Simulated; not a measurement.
## Molecular dynamics of MgAu₂F₁₂

input.yaml

```yaml
accuracy: low
crystal:
  lattice:
    - [5.963199, 0.0, 0.0]
    - [0.0, 5.963199, 0.0]
    - [0.0, 0.0, 7.036188]
  atoms:
    - { symbol: Mg, position: [0.02447464, 0.0167624, -0.02498685] }
    - { symbol: Au, position: [0.00289225, 0.50332427, 0.22947621] }
    - { symbol: Au, position: [0.51861419, 0.01903864, 0.78291434] }
    - { symbol: F, position: [0.22977854, 0.19003628, 0.79664359] }
    - { symbol: F, position: [0.77589792, 0.8322068, 0.81183688] }
    - { symbol: F, position: [0.13294921, 0.80569472, 0.21344508] }
    - { symbol: F, position: [0.90561482, 0.18331438, 0.20200936] }
    - { symbol: F, position: [0.00865611, 0.48317588, 0.50300598] }
    - { symbol: F, position: [0.53580948, -0.03286413, 0.51195394] }
    - { symbol: F, position: [0.00890057, 0.51495191, 0.94663943] }
    - { symbol: F, position: [0.51575885, 0.05072639, 0.0609352] }
    - { symbol: F, position: [0.27985739, 0.34694972, 0.19541286] }
    - { symbol: F, position: [0.71733644, 0.65784717, 0.2244886] }
    - { symbol: F, position: [0.27039976, 0.80508815, 0.82337356] }
    - { symbol: F, position: [0.7588906, 0.26386771, 0.78793072] }
basis:
  ecutwfc: 420.0
kpoints:
  mp_grid: { grid: [2, 2, 2] }
hamiltonian:
  xc: pbe
scf:
  occupations: { method: fermi_dirac, width: 0.05 }
  lower_state_search: "off"
md:
  timestep: 2
  n_steps: 190
  ensemble: nvt_langevin
  temperature: 800.0
  initial_velocities: maxwell_boltzmann
  seed: 201174
  friction: 0.05
```

Command:

```bash
$ dft run input.yaml --threads 1 --pin off --max-ram 3072MiB --backend cpu --events-out ev --progress --plain --runs-dir out
```

It goes on from the last frame of an earlier run, with new velocities.

Output, in part (step lines):

```
md step     0: t =     0.00 fs  T =   746.7 K  F+E_penalty+E_count = -37909.18827682 eV  E_kin = 1.447712 eV  (12 SCF iters)
md step     1: t =     2.00 fs  T =   830.5 K  F+E_penalty+E_count = -37909.17218406 eV  E_kin = 1.610165 eV  (11 SCF iters)
md step     2: t =     4.00 fs  T =   889.4 K  F+E_penalty+E_count = -37909.12222793 eV  E_kin = 1.724378 eV  (11 SCF iters)
md step     3: t =     6.00 fs  T =   793.7 K  F+E_penalty+E_count = -37909.06464053 eV  E_kin = 1.538976 eV  (11 SCF iters)
md step     4: t =     8.00 fs  T =   787.6 K  F+E_penalty+E_count = -37909.01459161 eV  E_kin = 1.527127 eV  (11 SCF iters)
md step     5: t =    10.00 fs  T =   841.5 K  F+E_penalty+E_count = -37908.95661383 eV  E_kin = 1.631654 eV  (9 SCF iters)
md step     6: t =    12.00 fs  T =   698.9 K  F+E_penalty+E_count = -37908.88838764 eV  E_kin = 1.355106 eV  (10 SCF iters)
md step     7: t =    14.00 fs  T =   722.2 K  F+E_penalty+E_count = -37908.81903061 eV  E_kin = 1.400251 eV  (10 SCF iters)
[... lines left out ...]
md step   189: t =   378.00 fs  T =   673.9 K  F+E_penalty+E_count = -37908.59263608 eV  E_kin = 1.306538 eV  (9 SCF iters)
md step   190: t =   380.00 fs  T =   800.4 K  F+E_penalty+E_count = -37908.56325815 eV  E_kin = 1.551956 eV  (11 SCF iters)
```

The steps, from the saved trajectory:

| time (fs) | T (K) | potential energy less start (eV) |
| --- | --- | --- |
| 0.0 | 747 | 0.000 |
| 12.0 | 699 | 0.300 |
| 24.0 | 978 | 0.813 |
| 36.0 | 826 | 0.903 |
| 48.0 | 671 | 0.468 |
| 60.0 | 561 | 0.319 |
| 72.0 | 728 | 0.270 |
| 84.0 | 898 | 0.301 |
| 96.0 | 1004 | 0.520 |
| 108.0 | 810 | 0.471 |
| 120.0 | 612 | 0.746 |
| 132.0 | 1172 | 0.207 |
| 144.0 | 842 | 0.501 |
| 156.0 | 747 | 0.441 |
| 168.0 | 673 | 0.818 |
| 180.0 | 761 | 0.913 |
| 192.0 | 1032 | 0.254 |
| 204.0 | 997 | 0.370 |
| 216.0 | 633 | 0.347 |
| 228.0 | 902 | 0.217 |
| 240.0 | 695 | 0.546 |
| 252.0 | 715 | 0.670 |
| 264.0 | 636 | 0.431 |
| 276.0 | 395 | 0.449 |
| 288.0 | 791 | 0.450 |
| 300.0 | 1031 | 0.460 |
| 312.0 | 878 | 0.420 |
| 324.0 | 968 | 0.177 |
| 336.0 | 725 | 0.441 |
| 348.0 | 993 | 0.609 |
| 360.0 | 769 | 0.727 |
| 372.0 | 775 | 0.555 |

All steps were run. A run of 0.38 ps of so small a system gives no equilibrium averages. Limits of this set-up: coarse k mesh, low accuracy level.

Mean squared displacements from the first frame to the last, about the centre of mass: Mg 0.14 Å², Au 0.10 Å², F 0.32 Å².

Last frame:

```xyz
15
Lattice="5.9632 0.0000 0.0000 0.0000 5.9632 0.0000 0.0000 0.0000 7.0362" Properties=species:S:1:pos:R:3
Mg 0.665 0.227 -0.398
Au 0.059 3.042 1.194
Au 3.475 -0.111 5.564
F 2.118 1.172 5.312
F 4.827 4.510 5.788
F 0.554 4.950 1.128
F 5.674 1.081 1.160
F -0.512 2.804 3.034
F 3.933 0.141 3.652
F 0.504 2.783 6.262
F 2.987 -0.081 0.350
F 1.866 2.354 1.330
F 4.123 3.396 0.764
F 1.994 4.536 5.453
F 5.154 1.021 5.663
```

Time of the run: 27 min on 1 thread of Arm Neoverse V1, with other jobs on the host, peak memory 0.58 GiB.
